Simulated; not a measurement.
# Al: a strain scan, part 2 of 2

Aim: for Al, strain the cell along the Voigt pattern (0, 0, 0, 0, 1, 0).

DFT PBE+D3(BJ), scalar-relativistic, plane waves, PAW. The steps go on from the part before.

## Step 8: Point ε = 0.0250

File input.yaml:

```yaml
crystal:
  lattice:
    - [2.8124553515, 0.0, 0.0351556919]
    - [-1.4062276757, 2.4356577814, -0.0175778459]
    - [0.060835625, 0.0, 4.86685]
  atoms:
    - { symbol: Al, position: [0.6666666667, 0.3333333333, 0.75] }
    - { symbol: Al, position: [0.3333333333, 0.6666666667, 0.25] }
basis:
  ecutwfc: 420
kpoints:
  mp_grid: { grid: [18, 18, 10] }
hamiltonian:
  xc: pbe
  dispersion: d3bj
scf:
  occupations: { method: fermi_dirac, width: 0.4 }
output:
  forces: true
  stress: true
  eigenvalues: true
```

On the command line:

```bash
$ dft run input.yaml --threads 1 --pin off --max-ram 2560MiB --backend cpu --events-out ev --progress --plain --runs-dir out
```

What it wrote:

```text
[... 30 lines left out ...]
SCF 1 converged in 6 iterations: F = -1075.819641 eV  dr2 = 2.45e-11
SCF converged after 6 iterations
Free energy (F): -1075.819641 eV
Harris-Foulkes:  -1075.819641 eV  (|F-HF|=1.02e-11)
Internal energy: -1075.376720 eV  (E = F + TS)
E sigma→0 (E₀):  -1075.598181 eV
Entropy (-TS):   -0.442921 eV (-221.461 meV/atom)
Fermi energy:    7.808162 eV
--- Per-component energies (eV) ---
  E_band       = 20.906526
  E_kinetic    = 45.470406
  E_local      = 19.301087  (includes V_loc(G=0)·N_el)
  E_nonlocal   = 20.772364
  E_hartree    = 0.212573
  E_xc         = -79.347607
  E_vxc        = -57.748893  (∫ρ·V_xc dr)
  E_paw        = -934.659911  (= ΣΔE_a)
  E_vpaw       = -7.313580  (= ΣTr[D̂ρ^β])
  E_aug_tail   = -0.000004  (compensation charges beyond the density's cutoff)
  E_ewald      = -146.459673
  E_disp       = -0.665955  (pairwise vdW)
  E_smearing   = -0.442921  (= −TS)
  E_closure    = 0.000000  (closes the sum)
  Σ components = -1075.819641   (vs F -1075.819641, Δ=0.00e0)
--- Forces (eV/Å), atoms counted from 1 ---
  atom   1  Al    -0.00000000    -0.00384183    -0.00000000
  atom   2  Al     0.00000000     0.00384183     0.00000000
  max |Σ_I F_I| component: 0.00e0 eV/Å
--- Stress (GPa, compression-positive) ---
       -1.503446       0.000000      -0.159121
        0.000000      -1.512052       0.000000
       -0.159121       0.000000      -4.198296
  P = ⅓ Tr σ = -2.4046 GPa (-24.046 kbar)
--- Band table (eV; the first three rows and the last of 866) ---
  k-point 0: bands = ["-3.2235", "2.7754", "3.0155", "18.9174", "19.2546", "19.2599", "19.4350", "19.4397"]
  k-point 1: bands = ["-3.1611", "1.7455", "4.1565", "17.5758", "19.2983", "19.3030", "19.4889", "19.4930"]
  k-point 2: bands = ["-2.9740", "0.7178", "5.5168", "15.6992", "19.4299", "19.4331", "19.6468", "19.6492"]
  k-point 865: bands = ["1.4284", "6.0970", "7.0044", "7.9021", "8.6191", "11.4065", "12.5427", "14.3497"]
```

Wall time 11 s (1 thread of Intel Xeon at 2.70GHz, shared host); peak memory 0.54 GiB.

## Step 9: At ε = 0.0875

Edit input.yaml of step 8 so:

```diff
@@ -2,5 +2,5 @@
   lattice:
-    - [2.8124553515, 0.0, 0.0351556919]
-    - [-1.4062276757, 2.4356577814, -0.0175778459]
-    - [0.060835625, 0.0, 4.86685]
+    - [2.8124553515, 0.0, 0.1230449216]
+    - [-1.4062276757, 2.4356577814, -0.0615224608]
+    - [0.2129246875, 0.0, 4.86685]
   atoms:
```

On the command line:

```bash
$ dft run input.yaml --threads 1 --pin off --max-ram 2560MiB --backend cpu --events-out ev --progress --plain --runs-dir out
```

What it wrote:

```text
[... 30 lines left out ...]
SCF 1 converged in 6 iterations: F = -1075.815253 eV  dr2 = 1.67e-11
SCF converged after 6 iterations
Free energy (F): -1075.815253 eV
Harris-Foulkes:  -1075.815253 eV  (|F-HF|=7.73e-12)
Internal energy: -1075.375574 eV  (E = F + TS)
E sigma→0 (E₀):  -1075.595413 eV
Entropy (-TS):   -0.439679 eV (-219.840 meV/atom)
Fermi energy:    7.820787 eV
--- Per-component energies (eV) ---
  E_band       = 20.968119
  E_kinetic    = 45.546163
  E_local      = 19.299231  (includes V_loc(G=0)·N_el)
  E_nonlocal   = 20.802876
  E_hartree    = 0.218333
  E_xc         = -79.376718
  E_vxc        = -57.786474  (∫ρ·V_xc dr)
  E_paw        = -934.679368  (= ΣΔE_a)
  E_vpaw       = -7.330341  (= ΣTr[D̂ρ^β])
  E_aug_tail   = -0.000004  (compensation charges beyond the density's cutoff)
  E_ewald      = -146.518883
  E_disp       = -0.667205  (pairwise vdW)
  E_smearing   = -0.439679  (= −TS)
  E_closure    = 0.000000  (closes the sum)
  Σ components = -1075.815253   (vs F -1075.815253, Δ=0.00e0)
--- Forces (eV/Å), atoms counted from 1 ---
  atom   1  Al    -0.00000000    -0.04625696     0.00000000
  atom   2  Al     0.00000000     0.04625696     0.00000000
  max |Σ_I F_I| component: 0.00e0 eV/Å
--- Stress (GPa, compression-positive) ---
       -1.312931      -0.000000      -0.723039
       -0.000000      -1.404064       0.000000
       -0.723039       0.000000      -3.568112
  P = ⅓ Tr σ = -2.0950 GPa (-20.950 kbar)
--- Band table (eV; the first three rows and the last of 866) ---
  k-point 0: bands = ["-3.2176", "2.8274", "3.0358", "18.9429", "19.3008", "19.3581", "19.4598", "19.5175"]
  k-point 1: bands = ["-3.1548", "1.7778", "4.1969", "17.6452", "19.3127", "19.3557", "19.5539", "19.5889"]
  k-point 2: bands = ["-2.9667", "0.7444", "5.5641", "15.7752", "19.3930", "19.4151", "19.7667", "19.7797"]
  k-point 865: bands = ["1.3934", "6.3758", "7.3319", "7.6127", "8.4811", "10.9028", "12.0864", "15.0363"]
```

It took 10 s on 1 thread of Intel Xeon at 2.70GHz, shared host; peak memory 0.54 GiB.

## Step 10: ε = 0.0625

Edit input.yaml of step 9 so:

```diff
@@ -2,5 +2,5 @@
   lattice:
-    - [2.8124553515, 0.0, 0.1230449216]
-    - [-1.4062276757, 2.4356577814, -0.0615224608]
-    - [0.2129246875, 0.0, 4.86685]
+    - [2.8124553515, 0.0, 0.0878892297]
+    - [-1.4062276757, 2.4356577814, -0.0439446149]
+    - [0.1520890625, 0.0, 4.86685]
   atoms:
```

On the command line:

```bash
$ dft run input.yaml --threads 1 --pin off --max-ram 2560MiB --backend cpu --events-out ev --progress --plain --runs-dir out
```

What it wrote:

```text
Warning: RAYON_NUM_THREADS=1 ignored (pool sized by the plan → 1); use --threads N
band count auto-derived: 8 (N_el = 6.0; filled up to band 3; 7 by the electrons, moments and atoms)
[... 8 set-up lines as earlier in the session ...]
Crystal: 2 atoms, lattice volume = 33.306 Å³
Basis set: ecut = 420 eV, 659 PW (Γ), exchange–correlation on 40×40×72 points (8 copies of the dense FFT grid, shifted against one another)
Bands: 8, of which v1, the nominal top of the filled ones, is band 3 counted from 1 (2 counted from 0)
[... 2 set-up lines as earlier in the session ...]
k-points: 866 of 3240
[... 6 set-up lines as earlier in the session ...]
SCF iter   1: F=—  HF=-1075.817882 eV  |F-HF|=—  |Δ(HF+E_count)|=         —  Δρ=1.45e-3  dr2=7.97e-4  ethr=1.77e-3  ⟨swp⟩=5.1  Hψ=50174  notcnv=0
preconditioner: auto → none  [metal: Δε(μ)=0.007 eV  Ē_g=9.745 eV  σ=0.400 eV  W_gap=0.00  n_scr=2 (ndim 8)  ℏωp=15.8 eV  f_vac=0.000  D(μ)=0.84/eV (n_scr^D=2)  sad-step TF]
SCF iter   2: F=—  HF=-1075.817857 eV  |F-HF|=—  |Δ(HF+E_count)|=   2.55e-5  Δρ=8.86e-4  dr2=3.03e-4  ethr=1.33e-5  ⟨swp⟩=1.3  Hψ=14255  notcnv=0
SCF iter   3: F=—  HF=-1075.817795 eV  |F-HF|=—  |Δ(HF+E_count)|=   6.21e-5  Δρ=4.62e-5  dr2=7.33e-7  ethr=5.05e-6  ⟨swp⟩=1.1  Hψ=7161  notcnv=0
SCF iter   4: F=—  HF=-1075.817785 eV  |F-HF|=—  |Δ(HF+E_count)|=   9.12e-6  Δρ=1.33e-5  dr2=3.08e-8  ethr=1.22e-8  ⟨swp⟩=2.4  Hψ=9814  notcnv=0
iter 5 did not close the SCF: its close was put off for the readings that it lacked (scf_convergence_deferred on its scf_iter line)
SCF iter   5: F=-1075.817785 eV  HF=-1075.817785 eV  |F-HF|=4.01e-10  |Δ(HF+E_count)|=   4.27e-8  Δρ=1.49e-6  dr2=8.92e-10  ethr=5.13e-10  ⟨swp⟩=2.0  Hψ=10006  notcnv=0
SCF iter   6: F=-1075.817785 eV  HF=-1075.817785 eV  |F-HF|=9.32e-12  |Δ(HF+E_count)|=  3.36e-10  Δρ=2.31e-7  dr2=2.00e-11  ethr=1.49e-11  ⟨swp⟩=1.4  Hψ=19280  notcnv=0
SCF 1 converged in 6 iterations: F = -1075.817785 eV  dr2 = 2.00e-11
SCF converged after 6 iterations
Free energy (F): -1075.817785 eV
Harris-Foulkes:  -1075.817785 eV  (|F-HF|=9.32e-12)
Internal energy: -1075.376411 eV  (E = F + TS)
E sigma→0 (E₀):  -1075.597098 eV
Entropy (-TS):   -0.441374 eV (-220.687 meV/atom)
Fermi energy:    7.813802 eV
--- Per-component energies (eV) ---
  E_band       = 20.935080
  E_kinetic    = 45.505810
  E_local      = 19.300172  (includes V_loc(G=0)·N_el)
  E_nonlocal   = 20.786466
  E_hartree    = 0.215259
  E_xc         = -79.361173
  E_vxc        = -57.766431  (∫ρ·V_xc dr)
  E_paw        = -934.669059  (= ΣΔE_a)
  E_vpaw       = -7.321452  (= ΣTr[D̂ρ^β])
  E_aug_tail   = -0.000004  (compensation charges beyond the density's cutoff)
  E_ewald      = -146.487344
  E_disp       = -0.666538  (pairwise vdW)
  E_smearing   = -0.441374  (= −TS)
  E_closure    = 0.000000  (closes the sum)
  Σ components = -1075.817785   (vs F -1075.817785, Δ=0.00e0)
--- Forces (eV/Å), atoms counted from 1 ---
  atom   1  Al    -0.00000000    -0.02383073     0.00000000
  atom   2  Al     0.00000000     0.02383073    -0.00000000
  max |Σ_I F_I| component: 0.00e0 eV/Å
--- Stress (GPa, compression-positive) ---
       -1.413509      -0.000000      -0.453331
       -0.000000      -1.466138      -0.000000
       -0.453331      -0.000000      -3.903234
  P = ⅓ Tr σ = -2.2610 GPa (-22.610 kbar)
--- Band table (eV; the first three rows and the last of 866) ---
  k-point 0: bands = ["-3.2207", "2.7997", "3.0250", "18.9316", "19.2743", "19.3056", "19.4466", "19.4758"]
  k-point 1: bands = ["-3.1581", "1.7606", "4.1753", "17.6087", "19.3032", "19.3288", "19.5182", "19.5396"]
  k-point 2: bands = ["-2.9706", "0.7302", "5.5388", "15.7347", "19.4062", "19.4204", "19.7072", "19.7169"]
  k-point 865: bands = ["1.4036", "6.2745", "7.1926", "7.7747", "8.4656", "11.0981", "12.2702", "14.7455"]
```

Run time: 11 s. Hardware: 1 thread of Intel Xeon at 2.70GHz, shared host; peak memory 0.54 GiB.

## Step 11: At ε = 0.0375

Edit input.yaml of step 10 so:

```diff
@@ -2,5 +2,5 @@
   lattice:
-    - [2.8124553515, 0.0, 0.0878892297]
-    - [-1.4062276757, 2.4356577814, -0.0439446149]
-    - [0.1520890625, 0.0, 4.86685]
+    - [2.8124553515, 0.0, 0.0527335378]
+    - [-1.4062276757, 2.4356577814, -0.0263667689]
+    - [0.0912534375, 0.0, 4.86685]
   atoms:
```

On the command line:

```bash
$ dft run input.yaml --threads 1 --pin off --max-ram 2560MiB --backend cpu --events-out ev --progress --plain --runs-dir out
```

What it wrote:

```text
Warning: RAYON_NUM_THREADS=1 ignored (pool sized by the plan → 1); use --threads N
band count auto-derived: 8 (N_el = 6.0; filled up to band 3; 7 by the electrons, moments and atoms)
[... 8 set-up lines as earlier in the session ...]
Crystal: 2 atoms, lattice volume = 33.327 Å³
Basis set: ecut = 420 eV, 661 PW (Γ), exchange–correlation on 40×40×72 points (8 copies of the dense FFT grid, shifted against one another)
Bands: 8, of which v1, the nominal top of the filled ones, is band 3 counted from 1 (2 counted from 0)
[... 2 set-up lines as earlier in the session ...]
k-points: 866 of 3240
[... 6 set-up lines as earlier in the session ...]
SCF iter   1: F=—  HF=-1075.819358 eV  |F-HF|=—  |Δ(HF+E_count)|=         —  Δρ=1.50e-3  dr2=8.58e-4  ethr=1.77e-3  ⟨swp⟩=5.2  Hψ=50191  notcnv=0
preconditioner: auto → none  [metal: Δε(μ)=0.002 eV  Ē_g=9.743 eV  σ=0.400 eV  W_gap=0.00  n_scr=2 (ndim 8)  ℏωp=15.8 eV  f_vac=0.000  D(μ)=0.84/eV (n_scr^D=2)  sad-step TF]
SCF iter   2: F=—  HF=-1075.819311 eV  |F-HF|=—  |Δ(HF+E_count)|=   4.76e-5  Δρ=9.13e-4  dr2=3.26e-4  ethr=1.43e-5  ⟨swp⟩=1.2  Hψ=14210  notcnv=0
SCF iter   3: F=—  HF=-1075.819239 eV  |F-HF|=—  |Δ(HF+E_count)|=   7.13e-5  Δρ=4.81e-5  dr2=8.16e-7  ethr=5.44e-6  ⟨swp⟩=1.1  Hψ=7162  notcnv=0
SCF iter   4: F=—  HF=-1075.819231 eV  |F-HF|=—  |Δ(HF+E_count)|=   8.65e-6  Δρ=1.41e-5  dr2=3.58e-8  ethr=1.36e-8  ⟨swp⟩=2.4  Hψ=9882  notcnv=0
iter 5 did not close the SCF: its close was put off for the readings that it lacked (scf_convergence_deferred on its scf_iter line)
SCF iter   5: F=-1075.819231 eV  HF=-1075.819231 eV  |F-HF|=4.73e-10  |Δ(HF+E_count)|=   4.62e-8  Δρ=1.62e-6  dr2=1.06e-9  ethr=5.96e-10  ⟨swp⟩=2.0  Hψ=9953  notcnv=0
SCF iter   6: F=-1075.819231 eV  HF=-1075.819231 eV  |F-HF|=1.05e-11  |Δ(HF+E_count)|=  3.94e-10  Δρ=2.46e-7  dr2=2.27e-11  ethr=1.77e-11  ⟨swp⟩=1.5  Hψ=19494  notcnv=0
SCF 1 converged in 6 iterations: F = -1075.819231 eV  dr2 = 2.27e-11
SCF converged after 6 iterations
Free energy (F): -1075.819231 eV
Harris-Foulkes:  -1075.819231 eV  (|F-HF|=1.05e-11)
Internal energy: -1075.376678 eV  (E = F + TS)
E sigma→0 (E₀):  -1075.597955 eV
Entropy (-TS):   -0.442552 eV (-221.276 meV/atom)
Fermi energy:    7.809472 eV
--- Per-component energies (eV) ---
  E_band       = 20.913300
  E_kinetic    = 45.478853
  E_local      = 19.300862  (includes V_loc(G=0)·N_el)
  E_nonlocal   = 20.775696
  E_hartree    = 0.213212
  E_xc         = -79.350833
  E_vxc        = -57.753068  (∫ρ·V_xc dr)
  E_paw        = -934.662102  (= ΣΔE_a)
  E_vpaw       = -7.315464  (= ΣTr[D̂ρ^β])
  E_aug_tail   = -0.000004  (compensation charges beyond the density's cutoff)
  E_ewald      = -146.466268
  E_disp       = -0.666094  (pairwise vdW)
  E_smearing   = -0.442552  (= −TS)
  E_closure    = 0.000000  (closes the sum)
  Σ components = -1075.819231   (vs F -1075.819231, Δ=0.00e0)
--- Forces (eV/Å), atoms counted from 1 ---
  atom   1  Al    -0.00000000    -0.00862910     0.00000000
  atom   2  Al     0.00000000     0.00862910     0.00000000
  max |Σ_I F_I| component: 0.00e0 eV/Å
--- Stress (GPa, compression-positive) ---
       -1.481987      -0.000000      -0.246582
       -0.000000      -1.501591       0.000000
       -0.246582       0.000000      -4.127909
  P = ⅓ Tr σ = -2.3705 GPa (-23.705 kbar)
--- Band table (eV; the first three rows and the last of 866) ---
  k-point 0: bands = ["-3.2228", "2.7812", "3.0178", "18.9211", "19.2589", "19.2708", "19.4378", "19.4482"]
  k-point 1: bands = ["-3.1604", "1.7491", "4.1609", "17.5837", "19.2991", "19.3093", "19.4957", "19.5044"]
  k-point 2: bands = ["-2.9731", "0.7208", "5.5220", "15.7076", "19.4225", "19.4290", "19.6623", "19.6671"]
  k-point 865: bands = ["1.4188", "6.1599", "7.0630", "7.8773", "8.5432", "11.3017", "12.4533", "14.4752"]
```

Run time: 11 s. Hardware: 1 thread of Intel Xeon at 2.70GHz, shared host; peak memory 0.54 GiB.

## Step 12: Point ε = 0.0125

Edit input.yaml of step 11 so:

```diff
@@ -2,5 +2,5 @@
   lattice:
-    - [2.8124553515, 0.0, 0.0527335378]
-    - [-1.4062276757, 2.4356577814, -0.0263667689]
-    - [0.0912534375, 0.0, 4.86685]
+    - [2.8124553515, 0.0, 0.0175778459]
+    - [-1.4062276757, 2.4356577814, -0.008788923]
+    - [0.0304178125, 0.0, 4.86685]
   atoms:
```

On the command line:

```bash
$ dft run input.yaml --threads 1 --pin off --max-ram 2560MiB --backend cpu --events-out ev --progress --plain --runs-dir out
```

What it wrote:

```text
Warning: RAYON_NUM_THREADS=1 ignored (pool sized by the plan → 1); use --threads N
band count auto-derived: 8 (N_el = 6.0; filled up to band 3; 7 by the electrons, moments and atoms)
[... 8 set-up lines as earlier in the session ...]
Crystal: 2 atoms, lattice volume = 33.337 Å³
Basis set: ecut = 420 eV, 665 PW (Γ), exchange–correlation on 40×40×72 points (8 copies of the dense FFT grid, shifted against one another)
Bands: 8, of which v1, the nominal top of the filled ones, is band 3 counted from 1 (2 counted from 0)
[... 2 set-up lines as earlier in the session ...]
k-points: 866 of 3240
[... 6 set-up lines as earlier in the session ...]
SCF iter   1: F=—  HF=-1075.820021 eV  |F-HF|=—  |Δ(HF+E_count)|=         —  Δρ=1.52e-3  dr2=8.92e-4  ethr=1.77e-3  ⟨swp⟩=5.2  Hψ=50210  notcnv=0
preconditioner: auto → none  [metal: Δε(μ)=0.011 eV  Ē_g=9.740 eV  σ=0.400 eV  W_gap=0.01  n_scr=2 (ndim 8)  ℏωp=15.8 eV  f_vac=0.000  D(μ)=0.84/eV (n_scr^D=2)  sad-step TF]
SCF iter   2: F=—  HF=-1075.819962 eV  |F-HF|=—  |Δ(HF+E_count)|=   5.90e-5  Δρ=9.28e-4  dr2=3.39e-4  ethr=1.49e-5  ⟨swp⟩=1.2  Hψ=14196  notcnv=0
SCF iter   3: F=—  HF=-1075.819885 eV  |F-HF|=—  |Δ(HF+E_count)|=   7.64e-5  Δρ=4.92e-5  dr2=8.65e-7  ethr=5.66e-6  ⟨swp⟩=1.1  Hψ=7156  notcnv=0
SCF iter   4: F=—  HF=-1075.819877 eV  |F-HF|=—  |Δ(HF+E_count)|=   8.53e-6  Δρ=1.47e-5  dr2=4.03e-8  ethr=1.44e-8  ⟨swp⟩=2.4  Hψ=9841  notcnv=0
iter 5 did not close the SCF: its close was put off for the readings that it lacked (scf_convergence_deferred on its scf_iter line)
SCF iter   5: F=-1075.819877 eV  HF=-1075.819877 eV  |F-HF|=5.73e-10  |Δ(HF+E_count)|=   4.84e-8  Δρ=1.78e-6  dr2=1.31e-9  ethr=6.71e-10  ⟨swp⟩=2.0  Hψ=9895  notcnv=0
SCF iter   6: F=-1075.819877 eV  HF=-1075.819877 eV  |F-HF|=1.11e-11  |Δ(HF+E_count)|=  4.72e-10  Δρ=2.62e-7  dr2=2.60e-11  ethr=2.18e-11  ⟨swp⟩=1.8  Hψ=20059  notcnv=0
SCF 1 converged in 6 iterations: F = -1075.819877 eV  dr2 = 2.60e-11
SCF converged after 6 iterations
Free energy (F): -1075.819877 eV
Harris-Foulkes:  -1075.819877 eV  (|F-HF|=1.11e-11)
Internal energy: -1075.376735 eV  (E = F + TS)
E sigma→0 (E₀):  -1075.598306 eV
Entropy (-TS):   -0.443142 eV (-221.571 meV/atom)
Fermi energy:    7.807381 eV
--- Per-component energies (eV) ---
  E_band       = 20.902469
  E_kinetic    = 45.465330
  E_local      = 19.301223  (includes V_loc(G=0)·N_el)
  E_nonlocal   = 20.770375
  E_hartree    = 0.212189
  E_xc         = -79.345671
  E_vxc        = -57.746388  (∫ρ·V_xc dr)
  E_paw        = -934.658590  (= ΣΔE_a)
  E_vpaw       = -7.312445  (= ΣTr[D̂ρ^β])
  E_aug_tail   = -0.000004  (compensation charges beyond the density's cutoff)
  E_ewald      = -146.455715
  E_disp       = -0.665872  (pairwise vdW)
  E_smearing   = -0.443142  (= −TS)
  E_closure    = 0.000000  (closes the sum)
  Σ components = -1075.819877   (vs F -1075.819877, Δ=0.00e0)
--- Forces (eV/Å), atoms counted from 1 ---
  atom   1  Al    -0.00000000    -0.00095995     0.00000000
  atom   2  Al     0.00000000     0.00095995    -0.00000000
  max |Σ_I F_I| component: 0.00e0 eV/Å
--- Stress (GPa, compression-positive) ---
       -1.516209      -0.000000      -0.077894
       -0.000000      -1.518360      -0.000000
       -0.077894      -0.000000      -4.240596
  P = ⅓ Tr σ = -2.4251 GPa (-24.251 kbar)
--- Band table (eV; the first three rows and the last of 866) ---
  k-point 0: bands = ["-3.2239", "2.7720", "3.0142", "18.9150", "19.2520", "19.2534", "19.4333", "19.4345"]
  k-point 1: bands = ["-3.1615", "1.7433", "4.1538", "17.5710", "19.2980", "19.2993", "19.4849", "19.4859"]
  k-point 2: bands = ["-2.9744", "0.7161", "5.5137", "15.6940", "19.4353", "19.4360", "19.6370", "19.6377"]
  k-point 865: bands = ["1.4393", "6.0305", "6.9507", "7.9135", "8.7148", "11.5131", "12.6286", "14.2326"]
```

Run time: 11 s. Hardware: 1 thread of Intel Xeon at 2.70GHz, shared host; peak memory 0.54 GiB.

## Step 13: Results of the scan

The scan, with free energies counted from the undisturbed cell:

```csv
ε,ΔE (meV/atom),stress on the pattern (GPa),pressure (GPa)
-0.1000,3.3,-0.89,-2.0
-0.0500,0.7,-0.34,-2.3
0.0000,0.0,0.00,-2.4
0.0125,0.0,0.08,-2.4
0.0250,0.2,0.16,-2.4
0.0375,0.4,0.25,-2.4
0.0625,1.1,0.45,-2.3
0.0750,1.6,0.58,-2.2
0.0875,2.4,0.72,-2.1
```

Not run, since symmetry makes them alike: 0.1000 repeats -0.1000, -0.0750 repeats 0.0750, 0.0500 repeats -0.0500, -0.0250 repeats 0.0250. Energy, pressure and gap are the same there.

## Step 14: What came out

The summary covers parts 1 to 2.

| quantity | value |
| --- | --- |
| slope of the stress at ε = 0, from the points at -0.0500, 0 and 0.0125 | 6 GPa |

**Reading.** Cutoff, mesh or smearing here differ from converged choices, so read the numbers with care. From the stress slope, C55 is about 6 GPa with the ions clamped; letting the atoms relax could not make it stiffer. The step is wide, so higher orders mix in. The reference stands under -2.4 GPa, so this is no zero-stress constant. No sampled point lies below the undisturbed cell.
